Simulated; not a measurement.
# C2H8GeO: one molecule under many settings, part 2 of 2

Gaussian basis; the settings change from run to run.

### Step 7. B3LYP5/def2-mTZVP

This run has density fitting with def2-universal-jkfit, high accuracy, the search for lower states set to light.

in.yaml

```yaml
crystal:
  periodic: [false, false, false]
  atoms:
    - {symbol: C, position_ang: [-1.130133, 1.565170, 0.244004]}
    - {symbol: C, position_ang: [-0.118528, 0.469332, 0.474448]}
    - {symbol: O, position_ang: [-0.077298, -0.364018, -0.664329]}
    - {symbol: Ge, position_ang: [1.049836, -1.740047, -0.651196]}
    - {symbol: H, position_ang: [-2.120129, 1.138913, 0.070270]}
    - {symbol: H, position_ang: [-1.183493, 2.226837, 1.112214]}
    - {symbol: H, position_ang: [-0.855255, 2.159368, -0.629693]}
    - {symbol: H, position_ang: [-0.392601, -0.111380, 1.368375]}
    - {symbol: H, position_ang: [0.871877, 0.908850, 0.667896]}
    - {symbol: H, position_ang: [2.487708, -1.210606, -0.480307]}
    - {symbol: H, position_ang: [0.849615, -2.427802, -2.004306]}
    - {symbol: H, position_ang: [0.695300, -2.669716, 0.526523]}
basis:
  gaussian: {orbitals: def2-mTZVP, fitting: {mean_field: def2-universal-jkfit}}
hamiltonian: {xc: {name: B3LYP5}}
accuracy: high
scf: {lower_state_search: light}
```

The run is started by

```
$ dft run in.yaml --threads 4 --pin off --events-out ev --progress --plain --max-ram 10444MiB
```

The log of the run, cut to the lines that bear on the results:

```text
Functional definition: B3LYP5
  name "B3LYP5"
  cite "Stephens, Devlin, Chabalowski & Frisch, J. Phys. Chem. 98, 11623 (1994) doi:10.1021/j100096a001"
  cite "Becke, Phys. Rev. A 38, 3098 (1988) doi:10.1103/PhysRevA.38.3098"
  cite "Lee, Yang & Parr, Phys. Rev. B 37, 785 (1988) doi:10.1103/PhysRevB.37.785"
  cite "Vosko, Wilk & Nusair, Can. J. Phys. 58, 1200 (1980) doi:10.1139/p80-159"
[...]
637 factors; integrals over basis functions are off by at most 8.8e-1 eV
[...]
mean field -60766.36022055 eV, -2233.1225491869 hartree, gradient 5.9e-8 eV, S^2 0.000000; 0 other end points of the search recorded, 0 dependent functions left out
reference -60766.36026981 eV, -2233.1225509970 hartree; 30, 30 occupied and 92, 92 virtual orbitals, 637 factors
Total energy: -60766.36026981 eV, -2233.1225509970 hartree
```

Run time: 2.2 s. Hardware: 4 threads of Arm Neoverse V1, shared host.

### Step 8. PBE-QIDH/STO-3G

This run has unrestricted orbitals, the search for lower states set to full.

Edit in.yaml of step 7 so:

```diff
@@ -16,5 +16,6 @@
 basis:
-  gaussian: {orbitals: def2-mTZVP, fitting: {mean_field: def2-universal-jkfit}}
-hamiltonian: {xc: {name: B3LYP5}}
-accuracy: high
-scf: {lower_state_search: light}
+  gaussian: {orbitals: STO-3G}
+magnetization: {spin_polarized: true, initial_magnetization: 0}
+hamiltonian: {xc: {name: PBE-QIDH}}
+scf: {lower_state_search: full}
+output: {forces: true}
```

Same command.

The log of the run:

```text
Functional definition: PBE-QIDH
  name "PBE-QIDH"
  cite "Brémond, Sancho-García, Pérez-Jiménez & Adamo, J. Chem. Phys. 141, 031101 (2014) doi:10.1063/1.4890314"
  cite "Perdew, Burke & Ernzerhof, Phys. Rev. Lett. 77, 3865 (1996) doi:10.1103/PhysRevLett.77.3865"
  parameter a = 3^(-1/3)
  parameter c = 1/3
  exchange = (1 - a)*pbe_x + a*exact_x
  correlation = (1 - c)*pbe_c + c*(mp2_os + mp2_ss)
512 factors; integrals over basis functions are off by at most 4.1e-5 eV
mean field evaluation 1: about -60040.0977 eV, gradient 1.5e1 eV
mean field evaluation 2: about -60040.1927 eV, gradient 1.5e1 eV
mean field evaluation 4: about -60041.7250 eV, gradient 8.1e-1 eV
mean field evaluation 8: about -60041.7310 eV, gradient 7.2e-3 eV
mean field -60041.73100278 eV, -2206.4929166051 hartree, gradient 7.2e-6 eV, S^2 0.000000; 0 other end points of the search recorded, 0 dependent functions left out
12 core orbitals not correlated: weight in the atoms' cores, before any rotation towards them, 1.000 or more for the frozen orbitals, at most 0.000 for the correlated occupied ones
reference -60041.73101034 eV, -2206.4929168830 hartree; 18, 18 occupied and 11, 11 virtual orbitals, 512 factors
second order -5.71210306 eV of doubles, -0.00000000 eV of singles
the calculation of the forces begins
mean field evaluation 16: about -60041.7310 eV, gradient 7.2e-6 eV
Total energy: -60043.63504469 eV, -2206.5628888549 hartree
Atom 0 at    -1.130133     1.565170     0.244004 Å, force    -0.834414     0.938907    -0.136953 eV/Å
Atom 1 at    -0.118528     0.469332     0.474448 Å, force     1.169296    -1.005493     0.634599 eV/Å
Atom 2 at    -0.077298    -0.364018    -0.664329 Å, force     0.063254    -1.250993    -1.710967 eV/Å
Atom 3 at     1.049836    -1.740047    -0.651196 Å, force     0.475933    -0.311679     0.399771 eV/Å
Atom 4 at    -2.120129     1.138913     0.070270 Å, force    -0.096933    -0.017960    -0.017024 eV/Å
Atom 5 at    -1.183493     2.226837     1.112214 Å, force    -0.010855     0.047261     0.049259 eV/Å
Atom 6 at    -0.855255     2.159368    -0.629693 Å, force     0.007194     0.066058    -0.074575 eV/Å
Atom 7 at    -0.392601    -0.111380     1.368375 Å, force    -0.102959     0.035215     0.535171 eV/Å
Atom 8 at     0.871877     0.908850     0.667896 Å, force     0.274164     0.341226     0.325139 eV/Å
Atom 9 at     2.487708    -1.210606    -0.480307 Å, force    -1.706520    -0.751884    -0.226270 eV/Å
Atom 10 at     0.849615    -2.427802    -2.004306 Å, force     0.252780     0.857939     1.692974 eV/Å
Atom 11 at     0.695300    -2.669716     0.526523 Å, force     0.509060     1.051404    -1.471123 eV/Å
Dipole moment:     0.138554    -0.073899     0.140010 e Å
```

Run time: 2.2 s. Hardware: 4 threads of Arm Neoverse V1, shared host.

Largest force 2.120 eV/Å, dipole 1.01 D, ⟨S²⟩ 0.000.

### Step 9. PBE/STO-3G

Set apart from the defaults: charge +1, multiplicity 2, atoms shaken by 0.03 Å.

in.yaml

```yaml
crystal:
  periodic: [false, false, false]
  atoms:
    - {symbol: C, position_ang: [-1.114416, 1.598838, 0.294252]}
    - {symbol: C, position_ang: [-0.128044, 0.450242, 0.501073]}
    - {symbol: O, position_ang: [-0.051762, -0.343639, -0.688226]}
    - {symbol: Ge, position_ang: [1.027411, -1.720693, -0.656969]}
    - {symbol: H, position_ang: [-2.137643, 1.130167, 0.111992]}
    - {symbol: H, position_ang: [-1.206085, 2.243349, 1.059709]}
    - {symbol: H, position_ang: [-0.883903, 2.147769, -0.678729]}
    - {symbol: H, position_ang: [-0.406059, -0.093330, 1.376264]}
    - {symbol: H, position_ang: [0.886808, 0.847534, 0.692761]}
    - {symbol: H, position_ang: [2.475677, -1.206027, -0.469990]}
    - {symbol: H, position_ang: [0.841632, -2.337797, -2.021566]}
    - {symbol: H, position_ang: [0.696858, -2.712753, 0.499954]}
basis:
  gaussian: {orbitals: STO-3G}
total_charge: 1
magnetization: {spin_polarized: true, initial_magnetization: 1}
hamiltonian: {xc: {name: PBE}}
```

Launched as before.

The log of the run:

```text
Functional definition: PBE
  name "PBE"
  cite "Perdew, Burke & Ernzerhof, Phys. Rev. Lett. 77, 3865 (1996) doi:10.1103/PhysRevLett.77.3865"
  parent pbe
  parameter kappa = 0.804
  parameter beta = 0.06672455060314922
  exchange = pbe_x(kappa = kappa, mu = beta*pi^2/3)
  correlation = pbe_c(beta = beta)
513 factors; integrals over basis functions are off by at most 3.4e-5 eV
mean field evaluation 1: about -59842.2497 eV, gradient 2.3e2 eV
mean field evaluation 2: about -59600.1973 eV, gradient 1.2e2 eV
mean field evaluation 4: about -59868.6093 eV, gradient 9.9e1 eV
mean field evaluation 8: about -60009.5474 eV, gradient 7.0e1 eV
mean field evaluation 16: about -60041.5809 eV, gradient 3.1e-2 eV
mean field evaluation 32: about -60039.1836 eV, gradient 4.3e0 eV
mean field -60041.58094440 eV, -2206.4874020614 hartree, gradient 9.0e-6 eV, S^2 0.751521; 4 other end points of the search recorded, 0 dependent functions left out
reference -60041.58097088 eV, -2206.4874030347 hartree; 30, 29 occupied and 11, 12 virtual orbitals, 513 factors
Total energy: -60041.58097088 eV, -2206.4874030347 hartree
```

Wall time 1.6 s (4 threads of Arm Neoverse V1, shared host).

⟨S²⟩ 0.752.

### Step 10. BCCD(T)/def2-mTZVP

This run has unrestricted orbitals, coordinates scaled by 1.12, a grid of angular degree 23, finite nuclei, relativity set to none, correlated electrons set to outside_noble_gas, high accuracy.

in.yaml

```yaml
crystal:
  periodic: [false, false, false]
  atoms:
    - {symbol: C, position_ang: [-1.265749, 1.752991, 0.273284]}
    - {symbol: C, position_ang: [-0.132751, 0.525651, 0.531382]}
    - {symbol: O, position_ang: [-0.086573, -0.407700, -0.744048]}
    - {symbol: Ge, position_ang: [1.175816, -1.948853, -0.729339]}
    - {symbol: H, position_ang: [-2.374544, 1.275583, 0.078703]}
    - {symbol: H, position_ang: [-1.325512, 2.494058, 1.245680]}
    - {symbol: H, position_ang: [-0.957885, 2.418492, -0.705257]}
    - {symbol: H, position_ang: [-0.439713, -0.124746, 1.532580]}
    - {symbol: H, position_ang: [0.976503, 1.017911, 0.748043]}
    - {symbol: H, position_ang: [2.786233, -1.355878, -0.537944]}
    - {symbol: H, position_ang: [0.951569, -2.719139, -2.244822]}
    - {symbol: H, position_ang: [0.778736, -2.990082, 0.589706]}
basis:
  gaussian: {orbitals: def2-mTZVP, final_grid: {core_spheres: 8, valence_spheres: 7, degree: 23}, nuclear_model: gaussian}
magnetization: {spin_polarized: true, initial_magnetization: 0}
hamiltonian: {xc: {name: HF}, pseudopotentials: {relativity: none}}
correlation: {method: bccd_t, electrons: outside_noble_gas}
accuracy: high
```

The command is unchanged.

The log of the run, cut to the lines that bear on the results:

```text
Functional definition: HF
  name "HF"
  cite "Fock, Z. Phys. 61, 126 (1930) doi:10.1007/BF01340294"
  parent pbe
[...]
2571 factors; integrals over basis functions are off by at most 1.2e-8 eV
[...]
mean field -60695.51440137 eV, -2230.5190133531 hartree, gradient 8.5e-8 eV, S^2 0.000000; 0 other end points of the search recorded, 0 dependent functions left out
17 core orbitals not correlated: weight in the atoms' cores, before any rotation towards them, 0.998 or more for the frozen orbitals, at most 0.001 for the correlated occupied ones
reference -60695.51440137 eV, -2230.5190133531 hartree; 13, 13 occupied and 92, 92 virtual orbitals, 2571 factors
second order -16.01257213 eV of doubles, -0.00000000 eV of singles
cycle   1  -16.44473266 eV  change   -4.3e-1 eV  update   1.3e-1
[...]
cycle  22  -17.29567625 eV  change   -1.1e-9 eV  update   1.3e-9
perturbative correction -0.76510155 eV, -0.0281169632 hartree
Total energy: -60713.57517916 eV, -2231.1827346950 hartree
```

It took 80 s on 4 threads of Arm Neoverse V1, shared host; peak memory 3.1 GiB.

⟨S²⟩ 0.000.

### Step 11. All runs side by side

```
             level  charge  multiplicity               geometry  functions  energy (eV)   time
  RPBE/aug-cc-pVDZ       1             2                relaxed        177   -60757.188   12 s
  BLYP/aug-pcseg-2       0             1  relaxed, point charge        381   -60772.995  6.5 s
   HF/x2c-TZVPPall       0             1                relaxed        253   -61293.702  3.9 s
       HSE06/6-31G       0             1                 scaled         72   -60737.012  1.1 s
       PBE/cc-pVDZ       0             1                 shaken        109   -61216.245  1.5 s
 B3LYP5/def2-mTZVP       0             1                relaxed        122   -60766.360  2.2 s
   PBE-QIDH/STO-3G       0             1                relaxed         41   -60043.635  2.2 s
        PBE/STO-3G       1             2                 shaken         41   -60041.581  1.6 s
BCCD(T)/def2-mTZVP       0             1                 scaled        122   -60713.575   80 s
```

### Step 12. Results

The summary covers parts 1 to 2.

```
                                         quantity                     value
                                             runs                         9
                                         quickest        HSE06/6-31G, 1.1 s
                                          slowest  BCCD(T)/def2-mTZVP, 80 s
spread of total energies, same state and geometry                 1250.1 eV
                  dipole, same state and geometry            1.01 to 1.21 D
```

BCCD(T)/def2-mTZVP took 69 times as long as HSE06/6-31G. The jobs differ in tasks and options as well as level. The totals spread over 1250 eV; they can't be compared across methods or bases. Some of these runs are scalar-relativistic and others not, which shifts the totals of all-electron atoms past neon by eV; core potentials, where a basis has them, take the core out of the total altogether. At the PBE0-D4/def2-TZVP geometry and in the same state, runs without warnings or point charges leave forces up to 2.12 eV/Å (PBE-QIDH/STO-3G), against 12.7 eV/Å where the atoms were moved.
